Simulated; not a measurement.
# ScCu4Sn (F-43m): convergence with ecutrho ratio

Aim: find how far ecutrho ratio must go before the results for ScCu4Sn settle, at r2SCAN. This setting moves, with any that are tied to it; all else stays.

Everything below comes from runs of the program. Logs are shortened: lines on timing, memory, paths and dates and some standing lists are left out, and cuts for length are marked.

### Step 1. The crystal as given

It takes space group F-43m (No. 216, cubic). Conventional cell: a = 7.105 Å, b = 7.105 Å, c = 7.105 Å, α = 90.00°, β = 90.00°, γ = 90.00°. Sn (site symmetry -43m) has 12 Cu at 2.95 Å and 4 Sc at 3.08 Å as nearest neighbours. Cu (site symmetry 3m) has 6 Cu at 2.50 to 2.52 Å as nearest neighbours. Around Sc (site symmetry -43m) lie 12 Cu at 2.94 Å and 4 Sn at 3.08 Å.

The cell comes from a database or a generator and needn't be the stable form of this composition.

### Step 2. With ecutrho ratio 4

Input file input.yaml:

```yaml
crystal:
  lattice:
    - [0.0, 3.552438, 3.552438]
    - [3.552438, 0.0, 3.552438]
    - [3.552438, 3.552438, 0.0]
  atoms:
    - { symbol: Sn, position: [0.25, 0.25, 0.25] }
    - { symbol: Cu, position: [0.123314, 0.625562, 0.625562] }
    - { symbol: Cu, position: [0.625562, 0.625562, 0.625562] }
    - { symbol: Cu, position: [0.625562, 0.625562, 0.123314] }
    - { symbol: Cu, position: [0.625562, 0.123314, 0.625562] }
    - { symbol: Sc, position: [0.0, 0.0, 0.0] }
hamiltonian:
  xc: r2scan
  pseudopotentials: { kind: nc, source: spms }
kpoints:
  mp_grid: { grid: [6, 6, 6] }
scf:
  occupations: { method: gaussian, width: 0.1 }
output:
  forces: true
  stress: true
  eigenvalues: true
basis:
  ecutrho_ratio: 4
```

Potentials or basis: SPMS NC.

Run with:

```sh
dft run input.yaml --threads 2 --pin off --max-ram 5632MiB --backend cpu --events-out ev --progress --plain --runs-dir out
```

The program printed:

```text
Warning: hamiltonian.xc reads the kinetic-energy density τ on the library's norm-conserving files, and those of Sn, Cu, Sc were made for PBE. This build holds files of Sn, Cu, Sc that were made for r²SCAN, which a deck under this functional can read where it names no table (hamiltonian.pseudopotentials.accuracy or source), types no xc_functional and has no exact exchange, max_exx_coeff or level of output.embedding that keeps them out. To compare such runs, type hamiltonian.pseudopotentials: {kind: paw, frozen_core: stored} on both or, where PAW refuses one, {kind: nc, accuracy: standard}
Warning: RAYON_NUM_THREADS=2 ignored (pool sized by the plan → 2); use --threads N
Engine: dft, aarch64-unknown-linux-gnu
Pseudopotentials: kind: nc
Pseudopotential: Sn, nc, valence charge 14, recommended cutoff 489.804952427784 eV (normal), Sn.nc.paw
Pseudopotential: Cu, nc, valence charge 19, recommended cutoff 952.3985186095799 eV (normal), Cu.nc.paw
Pseudopotential: Sc, nc, valence charge 11, recommended cutoff 544.22772491976 eV (normal), Sc.nc.paw
Functional definition: r2SCAN
  parameter k0 = 0.174
  parameter k1 = 0.065
  parameter a1 = 4.9479
  exchange = r2scan_x(k0 = k0, k1 = k1, a1 = a1)
  correlation = r2scan_c
Crystal: 6 atoms, lattice volume = 89.662 Å³
Basis set: ecut = 952.3985186095799 eV, 5961 PW (Γ), exchange–correlation on 216×216×216 points (64 copies of the dense FFT grid, shifted against one another)
Bands: 61, of which v1, the nominal top of the filled ones, is band 51 counted from 1 (50 counted from 0)
Symmetry: 24 space group operations
Space group: F-43m (ITA 216), of the structure as read, at distance tolerance 4.5e-5 Å
k-points: 16 of 216 (time reversal used)
Non-local potential: Sn, projectors of the file, l = 0: 2, l = 1: 2, l = 2: 2
Non-local potential: Cu, projectors of the file, l = 0: 2, l = 1: 2, l = 2: 2
Non-local potential: Sc, projectors of the file, l = 0: 2, l = 1: 2, l = 2: 2
Initial density: superposition of atomic densities (chi_scale 0.1, normalization cell, long waves kept (reshape's long-wave potential 0.00 eV rms))
Initial wavefunctions: pseudopotential atomic-orbital guess
Functional: x = r2scan, c = r2scan; τ floored in thin density (d = 2e-4 eV/Å³)
SCF iter   1: F=—  HF=-23230.859189 eV  |F-HF|=—  |Δ(HF+E_count)|=         —  Δρ=2.16e-1  dr2=4.87e1  dr2_τ=7.70e1  ethr=3.10e-3  ⟨swp⟩=6.5  Hψ=3442  notcnv=0  defer=1
preconditioner: auto → Kerker (q_TF=auto, 2.783 Å⁻¹)  [metal: Δε(μ)=0.014 eV  Ē_g=11.169 eV  σ=0.100 eV  W_gap=0.08  n_scr=26 (ndim 8)  ℏωp=32.1 eV  f_vac=0.000  D(μ)=8.77/eV (n_scr^D=112)]
SCF iter   2: F=—  HF=-23226.110941 eV  |F-HF|=—  |Δ(HF+E_count)|=    4.75e0  Δρ=8.95e-2  dr2=4.32e0  dr2_τ=1.24e2  ethr=3.10e-3  ⟨swp⟩=3.3  Hψ=2450  notcnv=0  defer=48
SCF iter   3: F=—  HF=-23225.719945 eV  |F-HF|=—  |Δ(HF+E_count)|=   3.91e-1  Δρ=3.18e-2  dr2=5.47e-1  dr2_τ=6.28e-1  ethr=3.10e-3  ⟨swp⟩=3.0  Hψ=1647  notcnv=0  defer=65
SCF iter   4: F=—  HF=-23225.688278 eV  |F-HF|=—  |Δ(HF+E_count)|=   3.17e-2  Δρ=9.52e-3  dr2=1.12e-1  dr2_τ=1.30e-1  ethr=5.41e-4  ⟨swp⟩=3.1  Hψ=1880  notcnv=0  defer=58
SCF iter   5: F=—  HF=-23225.697207 eV  |F-HF|=—  |Δ(HF+E_count)|=   8.93e-3  Δρ=6.28e-3  dr2=5.06e-2  dr2_τ=5.79e-2  ethr=1.11e-4  ⟨swp⟩=1.8  Hψ=1282  notcnv=0  defer=59
SCF iter   6: F=—  HF=-23225.691354 eV  |F-HF|=—  |Δ(HF+E_count)|=   5.85e-3  Δρ=1.03e-3  dr2=5.09e-4  dr2_τ=4.87e-3  ethr=5.01e-5  ⟨swp⟩=2.1  Hψ=1322  notcnv=0  defer=59
SCF iter   7: F=—  HF=-23225.691479 eV  |F-HF|=—  |Δ(HF+E_count)|=   1.25e-4  Δρ=7.52e-4  dr2=7.36e-4  dr2_τ=1.64e-3  ethr=5.04e-7  ⟨swp⟩=3.8  Hψ=2019  notcnv=0  defer=59
SCF iter   8: F=—  HF=-23225.691378 eV  |F-HF|=—  |Δ(HF+E_count)|=   1.01e-4  Δρ=2.29e-4  dr2=6.90e-5  dr2_τ=7.93e-5  ethr=5.04e-7  ⟨swp⟩=1.8  Hψ=1002  notcnv=0  defer=59
SCF iter   9: F=—  HF=-23225.691266 eV  |F-HF|=—  |Δ(HF+E_count)|=   1.12e-4  Δρ=6.80e-5  dr2=8.11e-6  dr2_τ=6.57e-6  ethr=6.83e-8  ⟨swp⟩=2.2  Hψ=1288  notcnv=0  defer=59
SCF iter  10: F=-23225.691265 eV  HF=-23225.691265 eV  |F-HF|=2.56e-8  |Δ(HF+E_count)|=   1.21e-6  Δρ=5.55e-6  dr2=3.89e-8  dr2_τ=3.36e-8  ethr=9.90e-11  ⟨swp⟩=16.7  Hψ=7253  notcnv=0
SCF 1 converged in 10 iterations: F = -23225.691265 eV  dr2 = 3.89e-8
SCF converged after 10 iterations
Free energy (F): -23225.691265 eV
Harris-Foulkes:  -23225.691265 eV  (|F-HF|=2.56e-8)
Internal energy: -23225.670476 eV  (E = F + TS)
E sigma→0 (E₀):  -23225.680870 eV
Entropy (-TS):   -0.020789 eV (-3.465 meV/atom)
Fermi energy:    16.763348 eV
--- Per-component energies (eV) ---
  E_band       = -1730.185393
  E_kinetic    = 9919.399593
  E_local      = -16865.735843  (includes V_loc(G=0)·N_el)
  E_nonlocal   = -6220.829249
  E_hartree    = 7328.924644
  E_xc         = -3186.933462
  E_vxc        = -3491.778612  (∫ρ·V_xc dr)
  E_vtau       = 270.891430  (kinetic-family band-sum trace: ∫τ·v_τ [+ j·A + Jᵃ·Aᵃ] dr)
  E_ewald      = -14200.496159
  E_smearing   = -0.020789  (= −TS)
  E_closure    = 0.000000  (closes the sum)
  Σ components = -23225.691265   (vs F -23225.691265, Δ=0.00e0)
--- Forces (eV/Å), atoms counted from 1 ---
  atom   1  Sn    -0.00000000    -0.00000000     0.00000000
  atom   2  Cu    -0.00176694     0.00176694     0.00176694
  atom   3  Cu    -0.00176694    -0.00176694    -0.00176694
  atom   4  Cu     0.00176694     0.00176694    -0.00176694
  atom   5  Cu     0.00176694    -0.00176694     0.00176694
  atom   6  Sc     0.00000000     0.00000000     0.00000000
  max |Σ_I F_I| component: 1.32e-16 eV/Å
--- Stress (GPa, compression-positive) ---
       -3.273327       0.000000      -0.000000
        0.000000      -3.273327       0.000000
       -0.000000       0.000000      -3.273327
  P = ⅓ Tr σ = -3.2733 GPa (-32.733 kbar)
--- Band table (eV; the first three rows and the last of 16) ---
  k-point 0: bands = ["-101.4004", "-101.3886", "-101.3886", "-101.3886", "-56.7028", "-56.6827", "-56.6827", "-56.6827", "-56.6754", "-56.6754", "-56.6373", "-56.6373", "-56.6373", "-56.5930", "-56.5930", "-56.5930", "-36.4982", "-13.7092", "-13.7092", "-13.7092", "-5.2126", "-5.2126", "-5.2126", "-5.1924", "-5.1924", "5.3311", "10.5360", "11.6062", "11.6062", "11.6062", "11.6800", "11.6800", "11.6800", "12.3046", "12.3046", "13.5673", "13.5673", "13.5673", "13.6366", "13.6366", "13.6366", "13.6434", "13.6434", "14.4212", "14.4212", "14.4212", "14.4815", "14.4815", "14.4815", "14.4889", "16.3368", "16.3368", "16.6387", "18.4055", "18.4055", "18.4055", "20.5019", "20.5019", "20.5019", "22.0269", "22.0269"]
  k-point 1: bands = ["-101.3999", "-101.3892", "-101.3886", "-101.3886", "-56.6984", "-56.6811", "-56.6811", "-56.6810", "-56.6740", "-56.6740", "-56.6396", "-56.6396", "-56.6373", "-56.5993", "-56.5938", "-56.5938", "-36.4981", "-13.7103", "-13.7092", "-13.7092", "-5.2134", "-5.2124", "-5.2124", "-5.1925", "-5.1925", "5.5773", "10.3475", "11.3608", "11.6137", "11.6137", "11.7479", "11.8214", "11.8214", "12.3438", "12.3438", "13.2918", "13.3948", "13.3948", "13.5350", "13.5350", "13.5607", "13.6487", "13.6498", "13.6498", "14.0286", "14.0286", "14.4212", "14.7656", "14.7656", "15.2178", "16.5028", "16.5028", "16.6346", "18.2644", "18.3719", "18.3719", "20.3640", "20.3640", "21.1054", "21.8309", "21.8309"]
  k-point 2: bands = ["-101.3985", "-101.3906", "-101.3886", "-101.3886", "-56.6918", "-56.6792", "-56.6792", "-56.6713", "-56.6677", "-56.6677", "-56.6463", "-56.6463", "-56.6373", "-56.6156", "-56.5953", "-56.5953", "-36.4980", "-13.7125", "-13.7094", "-13.7094", "-5.2153", "-5.2118", "-5.2118", "-5.1926", "-5.1926", "6.2381", "9.4557", "11.3826", "11.6912", "11.6912", "11.7855", "12.0832", "12.0832", "12.4857", "12.4857", "12.8055", "12.9837", "12.9837", "13.0545", "13.2732", "13.2732", "13.5473", "13.6315", "13.6315", "13.7993", "13.7993", "14.4210", "14.9318", "14.9321", "14.9321", "16.7873", "16.7873", "16.9104", "17.9471", "17.9471", "18.7485", "20.5328", "20.5328", "21.9184", "22.3666", "22.3666"]
  k-point 15: bands = ["-101.3949", "-101.3942", "-101.3886", "-101.3886", "-56.6780", "-56.6778", "-56.6690", "-56.6687", "-56.6585", "-56.6562", "-56.6533", "-56.6509", "-56.6413", "-56.6385", "-56.6004", "-56.6004", "-36.4979", "-13.7126", "-13.7111", "-13.7103", "-5.2165", "-5.2126", "-5.2107", "-5.1946", "-5.1912", "7.2501", "9.6670", "10.2713", "11.0595", "12.0324", "12.1135", "12.2569", "12.3233", "12.3239", "12.3338", "12.6307", "12.6882", "12.7925", "12.8769", "13.0178", "13.1174", "13.2483", "13.2689", "13.5188", "13.5444", "13.8238", "13.8334", "13.8860", "14.3872", "15.4818", "16.8318", "17.3900", "17.6253", "17.9520", "19.1912", "19.5798", "20.3834", "22.0046", "22.9959", "23.4753", "24.1712"]
```

Wall time 22 s (2 threads of Arm Neoverse V2, shared host); peak memory 0.87 GiB.

What came out:

```
Free energy            : -23225.6913 eV
Pressure               : -3.3 GPa
Largest force          : 0.003 eV/Å
Band gap on the k mesh : none (metal or under the smearing width)
```

### Step 3. With ecutrho ratio 5

input.yaml: that of step 2 with these lines changed.

```diff
@@ -24,2 +24,2 @@
 basis:
-  ecutrho_ratio: 4
+  ecutrho_ratio: 5
```

Potentials or basis: SPMS NC.

Run with:

```sh
dft run input.yaml --threads 2 --pin off --max-ram 5632MiB --backend cpu --events-out ev --progress --plain --runs-dir out
```

Run time: 23 s. Hardware: 2 threads of Arm Neoverse V2, shared host; peak memory 1.1 GiB.

Results:

| Item | Value |
| --- | --- |
| Free energy | -23225.6913 eV |
| Pressure | -3.3 GPa |
| Largest force | 0.003 eV/Å |
| Band gap on the k mesh | none (metal or under the smearing width) |

### Step 4. With ecutrho ratio 6

input.yaml: that of step 3 with these lines changed.

```diff
@@ -24,2 +24,2 @@
 basis:
-  ecutrho_ratio: 5
+  ecutrho_ratio: 6
```

Run with:

```sh
dft run input.yaml --threads 2 --pin off --max-ram 5632MiB --backend cpu --events-out ev --progress --plain --runs-dir out
```

Wall time 23 s (2 threads of Arm Neoverse V2, shared host); peak memory 1.2 GiB.

Results:

```yaml
Free_energy: -23225.6913 eV
Pressure: -3.3 GPa
Largest_force: 0.003 eV/Å
Band_gap_on_the_k_mesh: none (metal or under the smearing width)
```

### Step 5. With ecutrho ratio 8

input.yaml: that of step 4 with these lines changed.

```diff
@@ -24,2 +24,2 @@
 basis:
-  ecutrho_ratio: 6
+  ecutrho_ratio: 8
```

Run with:

```sh
dft run input.yaml --threads 2 --pin off --max-ram 5632MiB --backend cpu --events-out ev --progress --plain --runs-dir out
```

Wall time 25 s (2 threads of Arm Neoverse V2, shared host); peak memory 1.6 GiB.

Results (log left out):

- Free energy: -23225.6913 eV
- Pressure: -3.3 GPa
- Largest force: 0.003 eV/Å
- Band gap on the k mesh: none (metal or under the smearing width)

### Step 6. With ecutrho ratio 10

input.yaml: that of step 5 with these lines changed.

```diff
@@ -24,2 +24,2 @@
 basis:
-  ecutrho_ratio: 8
+  ecutrho_ratio: 10
```

Potentials or basis: SPMS NC.

Run with:

```sh
dft run input.yaml --threads 2 --pin off --max-ram 5632MiB --backend cpu --events-out ev --progress --plain --runs-dir out
```

Run time: 26 s. Hardware: 2 threads of Arm Neoverse V2, shared host; peak memory 2.1 GiB.

Results (log left out):

* Free energy: -23225.6913 eV
* Pressure: -3.3 GPa
* Largest force: 0.003 eV/Å
* Band gap on the k mesh: none (metal or under the smearing width)

### Step 7. With ecutrho ratio 12

input.yaml: that of step 6 with these lines changed.

```diff
@@ -24,2 +24,2 @@
 basis:
-  ecutrho_ratio: 10
+  ecutrho_ratio: 12
```

Run with:

```sh
dft run input.yaml --threads 2 --pin off --max-ram 5632MiB --backend cpu --events-out ev --progress --plain --runs-dir out
```

Run time: 30 s. Hardware: 2 threads of Arm Neoverse V2, shared host; peak memory 2.8 GiB.

The run converged. Its results:

| Property | Result |
| --- | --- |
| Free energy | -23225.6913 eV |
| Pressure | -3.3 GPa |
| Largest force | 0.003 eV/Å |
| Band gap on the k mesh | none (metal or under the smearing width) |

### Step 8. The series at a glance

```tsv
ecutrho ratio	energy less the tightest run, at zero smearing (meV/atom)	SCF cycles	CPU time (s)	peak memory (GiB)
4	0.00	10	44	0.87
5	0.00	10	45	1.1
6	0.00	10	46	1.2
8	0.00	10	49	1.6
10	0.00	11	52	2.1
12	0.00	11	58	2.8
```

Against the tightest run, the energy stays within 1 meV/atom from 4 on. The tightest run that finished is the yardstick and may itself not be fully converged.

Caveats: the meta-GGA runs on potentials made for a GGA; the potentials were made for another functional, which shifts forces and pressure.
